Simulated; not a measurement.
# the adsorbate over Tl (100): the energy landscape, part 3 of 4

This session takes Tl and sets out to lift an adatom of C off its best place.

DFT PBEsol, scalar-relativistic, plane waves, PAW. Earlier steps stand in the parts before.

## 8. A further run, with the input changed

Input file input.yaml:

```yaml
crystal:
  lattice:
    - [3.8507104429, 0.0, 0.0]
    - [0.0, 3.8507104429, 0.0]
    - [0.0, 0.0, 24.7760656643]
  atoms:
    - { symbol: Tl, position: [0.5, 0.5, 0.3430730333] }
    - { symbol: Tl, position: [0.0, 0.0, 0.4207833223] }
    - { symbol: Tl, position: [0.5, 0.5, 0.4980820583] }
    - { symbol: Tl, position: [0.0, 0.0, 0.5703402894] }
    - { symbol: C, position: [0.25, 0.5, 0.6287866755] }
basis:
  ecutwfc: 420
kpoints:
  mp_grid: { grid: [8, 8, 1] }
hamiltonian:
  xc: pbesol
scf:
  occupations: { method: methfessel_paxton, width: 2.0 }
  max_iter: 75
output:
  forces: true
  eigenvalues: true
  stress: true
efield:
  axis: 3
  dipole_correction: true
  ramp_width: 0.04
```

The run is started by

```sh
$ dft run input.yaml --threads 1 --pin off --max-ram 3072MiB --backend cpu --events-out ev --progress --plain --runs-dir out
```

Standard output (excerpt; [...] marks lines left out):

```text
Warning: RAYON_NUM_THREADS=1 ignored (pool sized by the plan → 1); use --threads N
band count auto-derived: 64 (N_el = 56.0; filled up to band 28; 34 by the electrons, moments and atoms)
[...]
Pseudopotentials: kind: paw
Pseudopotential: Tl, paw, valence charge 13, recommended cutoff 420 eV (normal), Tl.paw
Pseudopotential: C, paw, valence charge 4, recommended cutoff 420 eV (normal), C.paw
Functional definition: PBEsol
[...]
Crystal: 5 atoms, lattice volume = 367.379 Å³
[...]
WARN: efield: at this solve's end the planar-averaged density reaches -3.32e-5 e/Å³ inside the ramp window [0.9256, 0.0463] (bound 1e-5 e/Å³); the window's nearer edge stands 7.35 Å from this solve's nearest atom along the axis. Its work functions, free energy, forces, stress, dipole, [...]
--- Forces (eV/Å), atoms counted from 1 ---
  atom   1  Tl    -0.00274042     0.00000000     0.02016695
  atom   2  Tl     0.01912006     0.00000000    -0.09826962
  atom   3  Tl     0.05240774     0.00000000     0.05922680
  atom   4  Tl     0.33398975     0.00000000     1.50825190
  atom   5  C     -0.40277631     0.00000000    -1.48981400
[...]
--- Stress (GPa, compression-positive) ---
       -0.589169       0.000000      -0.319446
        0.000000      -1.028528       0.000000
       -0.319446       0.000000      -0.880442
  P = ⅓ Tr σ = -0.8327 GPa (-8.327 kbar)
--- Band table (eV; the first three rows and the last of 25) ---
[...]
```

Run time: 51 s. Hardware: 1 thread of an x86-64 CPU, shared host; peak memory 0.85 GiB.

## 9. A look at that input

The program finished normally, with warnings (vacuum density over bound). Its log warns: «efield: at this solve's end the planar-averaged density reaches -3.32e-5 e/Å³ inside the ramp window [0.9256, 0.0463] (bound 1e-5 e/Å³) ...»

The suspect setting: scf.occupations.method is methfessel_paxton; scf.occupations.width is 2.0. Occupations are smeared over electronvolts, wider than many features of the bands.

The way back: set scf.occupations.method to gaussian and scf.occupations.width to 0.1.

| run | ending | energy change | gap (eV) | force (eV/Å) | cycles | time |
| --- | --- | --- | --- | --- | --- | --- |
| step 7 | converged | 0 | 0.00 | 1.79 | 9 | 32 s |
| altered | converged | -43.3 meV/atom (σ→0) | 0.00 | 1.54 | 7 | 51 s |

Changing the smearing moves the energy by -43.3 meV/atom (σ→0 values), and the largest force goes from 1.79 to 1.54 eV/Å. Cost: 7 SCF cycles against 9, 51 s against 32 s.

## 10. C moved by -0.55 Å along the normal

Input file input.yaml:

```yaml
crystal:
  lattice:
    - [3.8507104429, 0.0, 0.0]
    - [0.0, 3.8507104429, 0.0]
    - [0.0, 0.0, 24.7760656643]
  atoms:
    - { symbol: Tl, position: [0.5, 0.5, 0.3430730333] }
    - { symbol: Tl, position: [0.0, 0.0, 0.4207833223] }
    - { symbol: Tl, position: [0.5, 0.5, 0.4980820583] }
    - { symbol: Tl, position: [0.0, 0.0, 0.5703402894] }
    - { symbol: C, position: [0.25, 0.5, 0.5581539922] }
basis:
  ecutwfc: 420
kpoints:
  mp_grid: { grid: [8, 8, 1] }
hamiltonian:
  xc: pbesol
scf:
  occupations: { method: gaussian, width: 0.1 }
output:
  forces: true
  stress: true
  eigenvalues: true
  write_density: true
  write_potential: true
  elf: true
  volumetric_format: npy
efield:
  axis: 3
  dipole_correction: true
  ramp_width: 0.04
```

The run is started by

```sh
$ dft run input.yaml --threads 1 --pin off --max-ram 3072MiB --backend cpu --events-out ev --progress --plain --runs-dir out
```

Standard output:

```text
Warning: RAYON_NUM_THREADS=1 ignored (pool sized by the plan → 1); use --threads N
Engine: dft, x86_64-unknown-linux-gnu
Pseudopotentials: kind: paw
Pseudopotential: Tl, paw, valence charge 13, recommended cutoff 420 eV (normal), Tl.paw
Pseudopotential: C, paw, valence charge 4, recommended cutoff 420 eV (normal), C.paw
Functional definition: PBEsol
  exchange = pbesol_x
  correlation = pbesol_c
Crystal: 5 atoms, lattice volume = 367.379 Å³
Basis set: ecut = 420 eV, 7243 PW (Γ), exchange–correlation on 54×54×360 points (8 copies of the dense FFT grid, shifted against one another)
Bands: 34, of which v1, the nominal top of the filled ones, is band 28 counted from 1 (27 counted from 0)
Symmetry: 2 space group operations
Space group: Pm (ITA 6), of the structure as read, at distance tolerance 7.2e-5 Å
k-points: 25 of 64 (time reversal used)
Non-local potential: Tl, projectors of the file, l = 0: 2, l = 1: 2, l = 2: 2, l = 3: 1
Non-local potential: C, projectors of the file, l = 0: 2, l = 1: 2, l = 2: 1
PAW form: soft (Blöchl's): semilocal exchange-correlation on the pseudo side does not see the compensation charge
PAW frozen core: Tl, regenerated for the run's functional, and the local potential with it (the file was generated under x = pbe(κ = 0.804, μ = 0.2195149727645171), c = pbe(β = 0.06672455060314922))
PAW frozen core: C, regenerated for the run's functional, and the local potential with it (the file was generated under x = pbe(κ = 0.804, μ = 0.2195149727645171), c = pbe(β = 0.06672455060314922))
PAW one-centre angular grid: Tl, 590 points (default); XC on 64 Gauss nodes
PAW one-centre angular grid: C, 110 points (default); XC on 64 Gauss nodes
Initial density: superposition of atomic densities (neutral atoms: chi_scale 0, normalization atom), corrected by the library's trained network
Initial wavefunctions: pseudopotential atomic-orbital guess
Functional: x = pbesol(κ = 0.804, μ = 0.12345679012345678), c = pbesol(β = 0.046)
SCF iter   1: F=—  HF=-45422.543251 eV  |F-HF|=—  |Δ(HF+E_count)|=         —  Δρ=7.36e-3  dr2=2.49e0  ethr=1.77e-3  p=-0.126 e·Å  D=-6.20e-2 V/Å  ΔV_dip=1.54 eV  dr2_dipole=8.41e-1  V_vac-E_F(+/−)=4.75/3.21 eV  ⟨swp⟩=8.2  Hψ=4168  notcnv=0
efield: sawtooth ramp at fractional position 0.9367 (placed from the atoms, in the widest stretch of the axis that holds none; the zero of the levels goes with the place), width 0.0400; the density the first Hamiltonian is built on has a dipole p = -0.126 e·Å; the dipole correction subtracts the counter field D = -6.20e-2 V/Å, which shifts the + side's vacuum level by +1.54 eV against the − side's; the planar-averaged density in the ramp window peaks in size at 2.8e-6 e/Å³
preconditioner: auto → LDOS  [insulator: Δε(μ)=0.118 eV  Ē_g=11.962 eV  σ=0.100 eV  W_gap=0.58  n_scr=50 (ndim 8)  ℏωp=14.5 eV  f_vac=0.625  D(μ)=1.60/eV (n_scr^D=6)  ε∞_Penn≈2.5  β→1.0]
SCF iter   2: F=—  HF=-45422.524356 eV  |F-HF|=—  |Δ(HF+E_count)|=   1.89e-2  Δρ=5.25e-3  dr2=1.23e0  ethr=1.77e-3  p=0.010 e·Å  D=4.88e-3 V/Å  ΔV_dip=-0.12 eV  dr2_dipole=4.53e-1  V_vac-E_F(+/−)=3.33/3.46 eV  ⟨swp⟩=3.8  Hψ=1894  notcnv=0  defer=32
SCF iter   3: F=—  HF=-45422.431803 eV  |F-HF|=—  |Δ(HF+E_count)|=   9.26e-2  Δρ=2.21e-3  dr2=1.89e-1  ethr=1.77e-3  p=-0.040 e·Å  D=-1.96e-2 V/Å  ΔV_dip=0.48 eV  dr2_dipole=6.43e-2  V_vac-E_F(+/−)=3.87/3.39 eV  ⟨swp⟩=2.1  Hψ=1011  notcnv=0  defer=32
SCF iter   4: F=—  HF=-45422.420968 eV  |F-HF|=—  |Δ(HF+E_count)|=   1.08e-2  Δρ=3.59e-4  dr2=1.34e-3  ethr=3.37e-4  p=-0.058 e·Å  D=-2.84e-2 V/Å  ΔV_dip=0.70 eV  dr2_dipole=1.79e-4  V_vac-E_F(+/−)=4.02/3.32 eV  ⟨swp⟩=1.3  Hψ=880  notcnv=0  defer=32
SCF iter   5: F=—  HF=-45422.421095 eV  |F-HF|=—  |Δ(HF+E_count)|=   1.28e-4  Δρ=1.67e-4  dr2=3.61e-4  ethr=2.40e-6  p=-0.061 e·Å  D=-3.03e-2 V/Å  ΔV_dip=0.75 eV  dr2_dipole=7.15e-5  V_vac-E_F(+/−)=4.04/3.29 eV  ⟨swp⟩=2.1  Hψ=1667  notcnv=0  defer=30
SCF iter   6: F=—  HF=-45422.421089 eV  |F-HF|=—  |Δ(HF+E_count)|=   6.61e-6  Δρ=6.59e-5  dr2=9.09e-5  ethr=6.45e-7  p=-0.062 e·Å  D=-3.03e-2 V/Å  ΔV_dip=0.75 eV  dr2_dipole=1.91e-5  V_vac-E_F(+/−)=4.03/3.28 eV  ⟨swp⟩=2.2  Hψ=1296  notcnv=0  defer=30
SCF iter   7: F=—  HF=-45422.420878 eV  |F-HF|=—  |Δ(HF+E_count)|=   2.11e-4  Δρ=2.87e-5  dr2=1.23e-5  ethr=1.62e-7  p=-0.062 e·Å  D=-3.04e-2 V/Å  ΔV_dip=0.75 eV  dr2_dipole=2.48e-6  V_vac-E_F(+/−)=4.03/3.28 eV  ⟨swp⟩=1.1  Hψ=829  notcnv=0  defer=30
SCF iter   8: F=—  HF=-45422.420878 eV  |F-HF|=—  |Δ(HF+E_count)|=   5.00e-8  Δρ=7.29e-6  dr2=2.22e-7  ethr=2.20e-8  p=-0.062 e·Å  D=-3.04e-2 V/Å  ΔV_dip=0.75 eV  dr2_dipole=2.05e-10  V_vac-E_F(+/−)=4.03/3.28 eV  ⟨swp⟩=2.7  Hψ=1345  notcnv=0  defer=30
SCF iter   9: F=-45422.420878 eV  HF=-45422.420878 eV  |F-HF|=5.72e-9  |Δ(HF+E_count)|=   2.54e-7  Δρ=2.63e-6  dr2=4.61e-8  ethr=1.79e-10  p=-0.062 e·Å  D=-3.04e-2 V/Å  ΔV_dip=0.75 eV  dr2_dipole=1.92e-9  V_vac-E_F(+/−)=4.03/3.27 eV  ⟨swp⟩=17.8  Hψ=7632  notcnv=0
SCF 1 converged in 9 iterations: F = -45422.420878 eV  dr2 = 4.61e-8
WARN: The output density's exchange-correlation potential varies sharply where the density is thin. Do not read a vacuum level from v_tot or v_xc, or from such a field of the output density. On a cell that repeats whose density bears no net charge and no dipole along the vacuum's axis use v_es (v_loc + v_h of the components); under efield.dipole_correction with no amplitude use v_es + v_field, which holds any external_charges[].barrier, or the levels of the report's work_function block, which leave it out; under a non-zero efield.amplitude the vacuum is tilted and has no level; on a cell that repeats and bears such a dipole with no correction it is tilted too, and efield.dipole_correction with no amplitude gives each side of its ramp a level where efield: is served; in a cell that repeats whose density bears a net charge (total_charge, or a fill off its count) it is curved and has none; of a slab under crystal.periodic whose density bears no net charge use v_es, which has a level on each side, short of where the two are joined; of another it falls or rises all the way out and has none; of a slab beside external_charges read slab_vacuum_level instead, which it has where they leave it neutral. The grid or the basis barely resolves most such structure, and the values can differ between equally converged runs; as a rule a tighter scf.convergence.dr2_threshold does not remove it. Where the density itself ripples (under the LDA too) a higher basis.ecutwfc lessens it. The files hold the spikes' plane waves up to the density's cutoff. Files: v_tot_of_output_density and the like, and their columns of v_z.tsv (output.write_potential); v_xc_of_output_density and the like, and their columns of v_comp_z.tsv (output.write_potential_components). Measured: with its Gaussian average of σ = 0.25 Å subtracted twice, the exchange-correlation potential is over 0.1 eV at 1 of the grid points where the equally averaged density (valence and model cores) is under 1e-3 e/Å³, and 0.109 eV at the most among them, at an averaged density of 4.8e-9 e/Å³. The input density's (outcome.potential() and, of a run that writes arrays, v_tot and v_xc) is over 0.1 eV, so measured, at 6 points of its own thin density, 0.115 eV at the most. See output.write_potential in the manual, Limitations
SCF converged after 9 iterations
Free energy (F): -45422.420878 eV
Harris-Foulkes:  -45422.420878 eV  (|F-HF|=5.72e-9)
Internal energy: -45422.412132 eV  (E = F + TS)
E sigma→0 (E₀):  -45422.416505 eV
Entropy (-TS):   -0.008746 eV (-1.749 meV/atom)
Fermi energy:    0.934029 eV
Dipole field:    D = -0.030465 V/Å  (p = -0.061852 e·Å, saw-weighted, corrected)
Work function:   Φ+ = 4.0291 eV   Φ− = 3.2743 eV
Levels:          The Fermi level and band energies are counted from a zero that moves with the ramp; work functions are not
--- Per-component energies (eV) ---
  E_band       = -494.743290
  E_kinetic    = 1427.337726
  E_local      = -42129.067564  (includes V_loc(G=0)·N_el)
  E_nonlocal   = 1305.211193
  E_hartree    = 20316.621309
  E_xc         = -962.082927
  E_vxc        = -627.263334  (∫ρ·V_xc dr)
  E_paw        = -40167.362550  (= ΣΔE_a)
  E_vpaw       = -1104.559437  (= ΣTr[D̂ρ^β])
  E_aug_tail   = 0.000141  (compensation charges beyond the density's cutoff)
  E_efield     = 0.000942  (sawtooth field / dipole correction)
  E_vefield    = 0.361674  (∫n·V_field dr)
  E_ewald      = 14786.755436
  E_core_change = 0.174161  (= ΣΔE_core)
  E_smearing   = -0.008746  (= −TS)
  E_closure    = -0.000000  (closes the sum)
  Σ components = -45422.420878   (vs F -45422.420878, Δ=0.00e0)
--- Forces (eV/Å), atoms counted from 1 ---
  atom   1  Tl    -0.02845781     0.00000000     0.23792933
  atom   2  Tl    -0.21705741     0.00000000    -0.05747749
  atom   3  Tl     5.82241263     0.00000000    -9.38743403
  atom   4  Tl    -0.23353301     0.00000000     0.71769064
  atom   5  C     -5.34339122     0.00000000     8.48928817
  max |Σ_I F_I| component: 2.68e-5 eV/Å
--- Stress (GPa, compression-positive) ---
        2.850182       0.000000      -3.421660
        0.000000       0.814509       0.000000
       -3.421660       0.000000       5.720009
  P = ⅓ Tr σ = 3.1282 GPa (31.282 kbar)
--- Band table (eV; the first three rows and the last of 25) ---
  k-point 0: bands = ["-14.1046", "-11.5683", "-11.5447", "-11.3447", "-11.0541", "-10.9715", "-10.8409", "-10.8032", "-10.7380", "-10.7334", "-10.6714", "-10.6389", "-10.5776", "-10.5536", "-10.5001", "-10.4731", "-10.4697", "-10.3485", "-10.3167", "-10.2525", "-9.9389", "-8.0023", "-5.5859", "-3.4880", "-1.2844", "-1.1167", "0.2223", "1.3010", "2.5213", "2.8300", "3.4591", "3.7953", "4.2965", "4.7380"]
  k-point 1: bands = ["-14.0796", "-11.5617", "-11.5289", "-11.2978", "-11.0330", "-10.9870", "-10.8417", "-10.7818", "-10.7506", "-10.7246", "-10.6775", "-10.6608", "-10.6094", "-10.5531", "-10.4989", "-10.4691", "-10.4483", "-10.3477", "-10.3192", "-10.2604", "-9.8266", "-7.8317", "-5.4403", "-3.7154", "-2.1863", "-0.4993", "0.2632", "1.4262", "1.4704", "2.8638", "3.5655", "3.9110", "4.4110", "4.6280"]
  k-point 2: bands = ["-14.0238", "-11.5867", "-11.4687", "-11.1603", "-11.0532", "-10.9570", "-10.8563", "-10.7621", "-10.7362", "-10.7228", "-10.7029", "-10.6808", "-10.6293", "-10.5678", "-10.4892", "-10.4645", "-10.4264", "-10.4008", "-10.2792", "-10.2606", "-9.4933", "-7.3232", "-5.1006", "-4.6640", "-2.8083", "-0.6542", "0.2933", "0.9261", "1.2326", "2.4565", "3.1356", "4.3090", "4.5040", "5.0080"]
  k-point 24: bands = ["-13.9945", "-11.5998", "-11.3253", "-11.1352", "-11.0924", "-10.8797", "-10.8768", "-10.7692", "-10.7511", "-10.7445", "-10.7176", "-10.5945", "-10.5928", "-10.4934", "-10.4563", "-10.4420", "-10.3564", "-10.3256", "-10.3070", "-10.2861", "-7.4070", "-5.4015", "-4.7324", "-3.7762", "-3.7675", "-1.8789", "-1.3918", "-0.3878", "-0.1547", "0.7844", "2.4126", "2.5462", "2.9866", "4.1236"]
```

Run time: 39 s. Hardware: 1 thread of an x86-64 CPU, shared host; peak memory 0.66 GiB.

This gives work function 4.03 eV (top face), 3.27 eV (bottom face); dipole along +c -0.062 e·Å per cell.

Density in a lattice plane of the grid's cell (edges 3.85 and 24.78 Å, at 0.500 of the third edge), which holds Tl and C.

Values in e/Å³, 12 rows by 6 columns:
```
0.00 0.00 0.00 0.00 0.00 0.00
0.00 0.00 0.00 0.00 0.00 0.00
0.00 0.00 0.00 0.00 0.00 0.00
0.00 0.00 0.00 0.00 0.00 0.00
0.20 0.77 0.81 0.19 0.05 0.06
0.08 0.28 2.70 9.06 2.68 0.25
0.07 0.06 0.07 0.08 0.07 0.07
0.06 0.23 2.29 7.11 2.29 0.23
0.00 0.00 0.01 0.01 0.00 0.00
0.00 0.00 0.00 0.00 0.00 0.00
0.00 0.00 0.00 0.00 0.00 0.00
0.00 0.00 0.00 0.00 0.00 0.00
```
Columns run along the first of these edges and rows up along the second, over one cell in 6 and 12 even steps from the bottom left corner. Atoms in the plane (fractional): Tl at (0.50, 0.34), Tl at (0.50, 0.50), C at (0.25, 0.56).

ELF in the same plane.

Ten even steps from ' ' (0.00) to '@' (0.79):
```
            
            
            
            
            
            
            
--%%@@##    
##******::..
..----  ----
....--==++--
......::....
::==--  --==
..==++++++--
    ......  
            
            
            
            
            
```
Columns run along the first of these edges and rows up along the second, over one cell in 6 and 20 even steps from the bottom left corner. Atoms in the plane (fractional): Tl at (0.50, 0.34), Tl at (0.50, 0.50), C at (0.25, 0.56).

Both are smooth fields of the valence electrons: close to the nuclei they are not physical.

The highest ELF values outside the cores: 0.87 beside C, off the lines to its neighbours, 0.8 Å from C; 0.47 beside Tl, off the lines to its neighbours, 1.5 Å from Tl.

## 11. A further run, with the input changed

Changes to input.yaml since step 10:

```diff
@@ -19,10 +19,7 @@
   occupations: { method: gaussian, width: 0.1 }
+  max_iter: 80
 output:
   forces: true
+  eigenvalues: true
   stress: true
-  eigenvalues: true
-  write_density: true
-  write_potential: true
-  elf: true
-  volumetric_format: npy
 efield:
@@ -31 +28,2 @@
   ramp_width: 0.04
+total_charge: 4
```

The run is started by

```sh
$ dft run input.yaml --threads 1 --pin off --max-ram 3072MiB --backend cpu --events-out ev --progress --plain --runs-dir out
```

Standard output:

```text
Error: efield: with total_charge ≠ 0 without external_charges — the saw-weighted dipole of a charged cell depends on the ramp position (the isolated-slab reference a dipole correction restores does not exist for a charged slab), so the field energy is ill-defined under the jellium convention; neutralise the cell or drop the efield: block, which crystal.periodic lets a charged slab do
```

It took 0.03 s on 1 thread, shared host; peak memory 0.06 GiB.

## 12. Diagnosis

The run ended at the input check. The line that matters: «efield: with total_charge ≠ 0 without external_charges — the saw-weighted dipole of a charged cell depends on the ramp position (the isolated-slab reference a dipole correction restores does not exist for a charged slab) ...»

Look at the input: total_charge is 4. The typed charge changes the electron count, so this is no longer the system that was meant.

Fix: delete total_charge (the default then holds).

[end of part 3 of 4]
